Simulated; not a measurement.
**Nudged elastic band run: Si8O15, charge -2**

Input file:

```yaml
crystal:
  lattice:
    - [-4.1773, -4.1773, 0.0]
    - [4.1773, -4.1773, 0.0]
    - [0.0, 0.0, 5.3304]
  atoms:
    - { symbol: Si, position: [0.49471343, 0.49838495, 0.00702724] }
    - { symbol: Si, position: [-0.0064821, 0.49838422, 0.24157706] }
    - { symbol: O, position: [0.19496788, 0.49840929, -0.00116791] }
    - { symbol: O, position: [-0.01531534, 0.20609064, 0.22580752] }
    - { symbol: O, position: [0.7999731, 0.49835209, -0.00916682] }
    - { symbol: O, position: [-0.01544618, 0.79068465, 0.22580731] }
    - { symbol: Si, position: [0.49904906, 0.49839544, 0.50562947] }
    - { symbol: Si, position: [0.00377102, 0.49838665, 0.74445803] }
    - { symbol: O, position: [0.19152884, 0.49841844, 0.49231986] }
    - { symbol: O, position: [0.02805877, 0.19956752, 0.74093311] }
    - { symbol: O, position: [0.80437997, 0.49837301, 0.49923289] }
    - { symbol: O, position: [0.02800524, 0.79722253, 0.74092531] }
    - { symbol: Si, position: [-0.00121864, -0.00160109, -0.01692379] }
    - { symbol: Si, position: [0.38126726, -0.00166163, 0.33700705] }
    - { symbol: O, position: [0.71340936, -0.00156311, -0.02466241] }
    - { symbol: O, position: [0.49084299, 0.69484725, 0.26309827] }
    - { symbol: O, position: [0.30327272, -0.00164214, 0.01583865] }
    - { symbol: O, position: [0.49076577, 0.30195177, 0.26309359] }
    - { symbol: Si, position: [0.01427537, -0.00162632, 0.47654024] }
    - { symbol: Si, position: [0.53540206, -0.00157509, 0.73656936] }
    - { symbol: O, position: [0.73704174, -0.00153258, 0.50668705] }
    - { symbol: O, position: [0.49852866, 0.68774502, 0.75453059] }
    - { symbol: O, position: [0.49848481, 0.30903258, 0.75451802] }
total_charge: -2
basis:
  ecutwfc: 420.0
kpoints:
  mp_grid: { grid: [2, 2, 2] }
hamiltonian:
  xc: pbe
  pseudopotentials: { kind: paw, paw: { folder: soft_1 } }
scf:
  occupations: { method: gaussian, width: 0.02 }
  lower_state_search: "off"
neb:
  images: 5
  f_tol: 0.03
  initial_path: idpp
  max_iterations: 78
  spring: 2.0
  final_atoms:
    - { symbol: Si, position: [0.50415294, 0.5, 0.0] }
    - { symbol: Si, position: [0.00362191, 0.5, 0.24660412] }
    - { symbol: O, position: [0.20291087, 0.5, 0.0] }
    - { symbol: O, position: [0.00440532, 0.20628298, 0.2336515] }
    - { symbol: O, position: [0.80300925, 0.5, 0.0] }
    - { symbol: O, position: [0.00440532, 0.79371702, 0.2336515] }
    - { symbol: Si, position: [0.5019483, 0.5, 0.5] }
    - { symbol: Si, position: [0.00362191, 0.5, 0.75339588] }
    - { symbol: O, position: [0.19687188, 0.5, 0.5] }
    - { symbol: O, position: [0.00440532, 0.20628298, 0.7663485] }
    - { symbol: O, position: [0.80956297, 0.5, 0.5] }
    - { symbol: O, position: [0.00440532, 0.79371702, 0.7663485] }
    - { symbol: Si, position: [0.00434876, 0.0, 0.0] }
    - { symbol: Si, position: [0.50420395, 0.0, 0.27284118] }
    - { symbol: O, position: [0.69781221, 0.0, 0.0] }
    - { symbol: O, position: [0.50340608, 0.69051988, 0.25287821] }
    - { symbol: O, position: [0.31252115, 0.0, 0.0] }
    - { symbol: O, position: [0.50340608, 0.30948012, 0.25287821] }
    - { symbol: Si, position: [-0.03907371, 0.0, 0.5] }
    - { symbol: Si, position: [0.50420395, 0.0, 0.72715882] }
    - { symbol: O, position: [0.26493802, 0.0, 0.5] }
    - { symbol: O, position: [0.50340608, 0.69051988, 0.74712179] }
    - { symbol: O, position: [0.50340608, 0.30948012, 0.74712179] }
  order_check: true
```

Command:

```bash
$ dft run input.yaml --threads 1 --pin off --max-ram 3072MiB --backend cpu --events-out ev --progress --plain --runs-dir out
```

Output, in part (warnings, iteration lines):

```
NEB end point (image 0): max|allowed force component| = 1.370e-2 eV/Å (the criterion of neb.relax_end_points is 1.000e-2)
NEB end point (image 6): max|allowed force component| = 2.228e-2 eV/Å (the criterion of neb.relax_end_points is 1.000e-2)
NEB iter   1: max|band force component| = 5.747e0 eV/Å  barrier→ = 7.3452 eV  barrier← = 6.2230 eV  Δτ_max = 0.1096 Å  (72 SCF iters)
NEB iter   2: max|band force component| = 4.307e0 eV/Å  barrier→ = 6.4519 eV  barrier← = 5.3298 eV  Δτ_max = 0.1949 Å  (43 SCF iters)
NEB iter   3: max|band force component| = 4.379e0 eV/Å  barrier→ = 5.9780 eV  barrier← = 4.8559 eV  Δτ_max = 0.0967 Å  (42 SCF iters)
NEB iter   4: max|band force component| = 3.438e0 eV/Å  barrier→ = 5.3403 eV  barrier← = 4.2181 eV  Δτ_max = 0.0967 Å  (43 SCF iters)
NEB iter   5: max|band force component| = 1.574e0 eV/Å  barrier→ = 5.0553 eV  barrier← = 3.9331 eV  Δτ_max = 0.2000 Å  (39 SCF iters)
NEB iter   6: max|band force component| = 2.025e0 eV/Å  barrier→ = 4.6915 eV  barrier← = 3.5694 eV  Δτ_max = 0.0969 Å  (40 SCF iters)
NEB iter   7: max|band force component| = 9.415e-1 eV/Å  barrier→ = 4.4293 eV  barrier← = 3.3072 eV  Δτ_max = 0.1939 Å  (38 SCF iters)
NEB iter   8: max|band force component| = 1.623e0 eV/Å  barrier→ = 4.2706 eV  barrier← = 3.1484 eV  Δτ_max = 0.1007 Å  (44 SCF iters)
[... lines left out ...]
NEB iter  78: max|band force component| = 5.591e-1 eV/Å  barrier→ = 3.9049 eV  barrier← = 2.7828 eV  CI = image 4  Δτ_max = 0.0770 Å  (33 SCF iters)
Error: NEB band did not converge after 78 iterations: max|band force component| = 5.59e-1 eV/Å (threshold 3.0e-2); raise `neb.max_iterations` in a new run, which can start from the last band evaluated (`neb.initial_path`, with `crystal.atoms` and `neb.final_atoms` set to its first and last images), …
```

It did not converge within its limit. The band didn't meet its force threshold, so its energies are provisional: the largest band force was still 0.56 eV/Å, and over the last iterations the top moved between 3.90 and 3.97 eV. Inner images lie below an end point, which means an intermediate or an end that isn't the lowest structure nearby. Limits of this set-up: coarse k mesh, charged cell in a uniform background, uncorrected.

Final band (atoms are numbered from 1 in the order of the input):

| image | path coordinate (Å) | energy (eV) | Si14–O15 (Å) |
| --- | --- | --- | --- |
| 0 | 0.00 | 0.00 | 2.75 |
| 1 | 0.81 | 3.75 | 2.83 |
| 2 | 1.62 | 2.95 | 2.78 |
| 3 | 2.43 | 2.99 | 2.65 |
| 4 | 3.22 | 3.90 | 1.83 |
| 5 | 4.33 | 0.33 | 1.93 |
| 6 | 5.44 | 1.12 | 1.85 |

The run took 23 min on 1 thread of Intel(R) Xeon(R) Platinum 8559C (Emerald Rapids) (shared host), peak memory 0.77 GiB.
